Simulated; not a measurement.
# SnH₂ (triplet): inputs that go wrong at angle H2–Sn1–H3 = 142.2°

4 inputs are run for SnH₂ (triplet) as typed; the log has to tell whether the result can be used and what must change.

Method: the settings change from run to run; program: unnamed code, Gaussian basis.

14 further runs of the same task are left out: 13 that didn't finish, 1 set aside as unsound or not needed.

**1. The system**

The geometry derives from a PBE0/def2-TZVP stationary point (not a proven minimum). One angle is set to the value named; bond lengths are kept. No spin-orbit coupling is included. Elements past krypton take def2 core potentials.

3 atoms, charge 0, spin multiplicity 3.

Atoms are counted from 1 here; the program's logs count them from 0.

Bond lengths: Sn1–H2 1.715 Å, Sn1–H3 1.715 Å. Angles: H2–Sn1–H3 142.2°.

**2. Input 1**

File in.yaml:

```yaml
crystal:
  periodic: [false, false, false]
  atoms:
    - {symbol: Sn, position_ang: [0.000000, -0.009276, 0.000000]}
    - {symbol: H, position_ang: [0.000000, 0.546252, -1.622566]}
    - {symbol: H, position_ang: [0.000000, 0.546252, 1.622566]}
basis:
  gaussian: {orbitals: def2-SVP}
magnetization: {spin_polarized: false, initial_magnetization: 2}
correlation: {active_space: {ras: {orbitals: [2, 2, 23], electrons: 3, max_holes: 2, max_particles: 2}, fixed_orbitals: true}}
```

Started as:

```
$ dft run in.yaml --threads 1 --pin off --events-out ev --progress --plain --max-ram 2393MiB
```

Log:

```text
Functional definition: HF
  name "HF"
  cite "Fock, Z. Phys. 61, 126 (1930) doi:10.1007/BF01340294"
  parent pbe
  exchange = exact_x
  correlation = 0
444 factors; integrals over basis functions are off by at most 4.5e-4 eV
mean field evaluation 1: about -5834.5531 eV, gradient 6.7e0 eV
mean field evaluation 2: about -5834.5570 eV, gradient 6.7e0 eV
mean field evaluation 4: about -5835.0742 eV, gradient 8.0e-1 eV
mean field evaluation 8: about -5835.0802 eV, gradient 1.8e-3 eV
mean field -5835.08020469 eV, -214.4352423630 hartree, gradient 3.7e-7 eV, S^2 2.000000; 0 other end points of the search recorded, 0 dependent functions left out
reference -5835.08020469 eV, -214.4352423630 hartree; 13, 11 occupied and 23, 25 virtual orbitals, 444 factors
Error: 3 electrons in 27 orbitals form no window around the highest filled level of the reference
```

Run time: 0.27 s. Hardware: 1 thread of Arm Neoverse V2, shared host.

What is wrong: The run stopped with an error. The electron count of the restricted space is wrong. Fix: count the correlated electrons again.

**3. Input 2**

File in.yaml:

```yaml
crystal:
  periodic: [false, false, false]
  atoms:
    - {symbol: Sn, position_ang: [0.000000, -0.009276, 0.000000]}
    - {symbol: H, position_ang: [0.000000, 0.546252, -1.622566]}
    - {symbol: H, position_ang: [0.000000, 0.546252, 1.622566]}
basis:
  gaussian: {orbitals: def2-mTZVP, point_charges: [{charge: 0.50, position_ang: [3.819, 0.233, 0.210]}]}
magnetization: {spin_polarized: false, initial_magnetization: 2}
correlation: {method: fic_mrcisd_q, electrons: outside_noble_gas, active_space: {window: {electrons: 4, orbitals: 4}, states: [{multiplicity: 3, irrep: E1u, weights: [1]}]}}
accuracy: high
scf: {lower_state_search: light}
```

The command is unchanged.

Log:

```text
Functional definition: HF
  name "HF"
  cite "Fock, Z. Phys. 61, 126 (1930) doi:10.1007/BF01340294"
  parent pbe
  exchange = exact_x
  correlation = 0
861 factors; integrals over basis functions are off by at most 3.4e-9 eV
mean field evaluation 1: about -5834.4507 eV, gradient 7.0e0 eV
mean field evaluation 2: about -5834.5618 eV, gradient 7.3e0 eV
mean field evaluation 4: about -5835.1785 eV, gradient 1.2e0 eV
mean field evaluation 8: about -5835.1919 eV, gradient 2.2e-1 eV
mean field evaluation 16: about -5835.1927 eV, gradient 9.4e-8 eV
mean field -5835.19273711 eV, -214.4393778530 hartree, gradient 9.4e-8 eV, S^2 2.000000; 0 other end points of the search recorded, 0 dependent functions left out
reference -5835.19273711 eV, -214.4393778530 hartree; 13, 11 occupied and 29, 31 virtual orbitals, 861 factors
Error: the irrep E1u is not accepted for these orbitals, which take A, or 1 to 1
```

Run time: 0.81 s. Hardware: 1 thread of Arm Neoverse V2, shared host.

What is wrong: The run stopped with an error. The symmetry label isn't in the molecule's group. Cure: name an irrep that the log lists.

**4. Input 3**

File in.yaml:

```yaml
crystal:
  periodic: [false, false, false]
  atoms:
    - {symbol: Sn, position_ang: [0.000000, -0.009276, 0.000000]}
    - {symbol: H, position_ang: [0.000000, 0.546252, -1.622566]}
    - {symbol: H, position_ang: [0.000000, 0.546252, 1.622566]}
basis:
  gaussian: {orbitals: def2-SVP}
magnetization: {spin_polarized: false, initial_magnetization: 2}
correlation: {method: fic_mrcisd_q, electrons: valence}
```

Same command.

Log:

```text
Error: this correlation method needs an active space: name one as the reference
```

It took 0.03 s on 1 thread of Arm Neoverse V2, shared host.

Diagnosis: The run was refused. This method needs an active space and has none. Cure: add an active_space block.

**5. Input 4**

File in.yaml:

```yaml
crystal:
  periodic: [false, false, false]
  atoms:
    - {symbol: Sn, position_ang: [0.000000, -0.009276, 0.000000]}
    - {symbol: H, position_ang: [0.000000, 0.546252, -1.622566]}
    - {symbol: H, position_ang: [0.000000, 0.546252, 1.622566]}
basis:
  gaussian: {orbitals: def2-SVP}
magnetization: {spin_polarized: false, initial_magnetization: 2}
correlation: {method: mp4, electrons: valence}
output: {forces: true}
```

Launched as before.

Log:

```text
Error: YAML parse error: error: line 10 column 23: unknown variant `mp4`, expected one of mp2, rpa, ccsd, ccsd_t, bccd, bccd_t, ccsdt, ccsdt_q, ccsdt_q_b, ccsdtq, fci, sc_nevpt2, fic_nevpt4_sd, fic_mrcisd_q, fic_mrcisd_q_relaxed
  --> <input>:10:23
   |
 8 |   gaussian: {orbitals: def2-SVP}
 9 | magnetization: {spin_polarized: false, initial_magnetization: 2}
10 | correlation: {method: mp4, electrons: valence}
   |                       ^ unknown variant `mp4`, expected one of mp2, rpa, ccsd, ccsd_t, bccd, bccd_t, ccsdt, ccsdt_q, ccsdt_q_b, ccsdtq, fci, sc_nevpt2, fic_nevpt4_sd, fic_mrcisd_q, fic_mrcisd_q_relaxed
11 | output: {forces: true}
   |
```

It took 0.03 s on 1 thread of Arm Neoverse V2, shared host.

Diagnosis: The run was refused. The method's name isn't one that the program knows. Cure: name one from the list in the message.

**6. How the runs ended**

```csv
input,level,ended,cause,time
1,CISD/def2-SVP,stopped by an error,the electron count of the restricted space is wrong,0.27 s
2,"MRCISD+Q(4,4)/def2-mTZVP",stopped by an error,the symmetry label isn't in the molecule's group,0.81 s
3,'fic_mrcisd_q'/def2-SVP,refused,this method needs an active space and has none,0.03 s
4,'mp4'/def2-SVP,refused,the method's name isn't one that the program knows,0.03 s
```

2 stopped by an error, 2 refused.
